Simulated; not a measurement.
# TaNO: the cost of one run

Program: an electronic-structure code. Level of theory: DFT PBE, scalar-relativistic, plane waves, PAW. These are calculated values, not measurements.

**1. Starting point**

It takes space group C2/m (No. 12, monoclinic). Conventional cell: a = 20.531 Å, b = 4.250 Å, c = 3.333 Å, α = 90.00°, β = 99.19°, γ = 90.00°. Sb (site symmetry m) is surrounded by 3 O at 2.03 to 2.21 Å. Around N (site symmetry m) lie 1 N at 1.10 Å. O (site symmetry m) has 3 Sb at 2.03 to 2.21 Å as nearest neighbours.

As a file:

```
CELL_PARAMETERS angstrom
10.25044 -2.12504 -0.55828
10.25044 2.12504 -0.55828
-0.35230 0.00000 3.31388
ATOMIC_POSITIONS crystal
Sb 0.18460 0.18460 0.93362
Sb 0.81540 0.81540 0.06638
N 0.52700 0.52700 0.54797
N 0.47300 0.47300 0.45203
O 0.28492 0.28492 0.03714
O 0.71508 0.71508 0.96286
```

It goes back to an entry of the Materials Project.

It is the result of an earlier relaxation at this level (volume 23.92 Å³/atom; gap on the mesh: none (metal)).

**2. Sb → Ta: the starting cell**

TaNO starts from the relaxed positions of SbNO, with all lengths scaled by 1.070 from the atoms' radii.

**3. Quick check of gap, pressure and forces (TaNO)**

File input.yaml:

```yaml
crystal:
  lattice:
    - [10.9685037521, -2.2739046896, -0.597388473]
    - [10.9685037521, 2.2739046896, -0.597388473]
    - [-0.3769803299, 0.0, 3.5460276884]
  atoms:
    - { symbol: Ta, position: [0.1845984119, 0.1845984119, 0.9336165084] }
    - { symbol: Ta, position: [0.8154015881, 0.8154015881, 0.0663834916] }
    - { symbol: "N", position: [0.5270016174, 0.5270016174, 0.54796863] }
    - { symbol: "N", position: [0.4729983826, 0.4729983826, 0.45203137] }
    - { symbol: O, position: [0.2849243139, 0.2849243139, 0.0371443411] }
    - { symbol: O, position: [0.7150756861, 0.7150756861, 0.9628556589] }
basis:
  ecutwfc: 420
kpoints:
  mp_grid: { grid: [4, 4, 6] }
hamiltonian:
  xc: pbe
scf:
  occupations: { method: gaussian, width: 0.1 }
output:
  forces: true
  stress: true
  eigenvalues: true
```

Q: Estimate wall time and peak memory on 1 thread of an x86-64 CPU, shared host.

About 5.1 s, with a peak of 0.48 GiB.
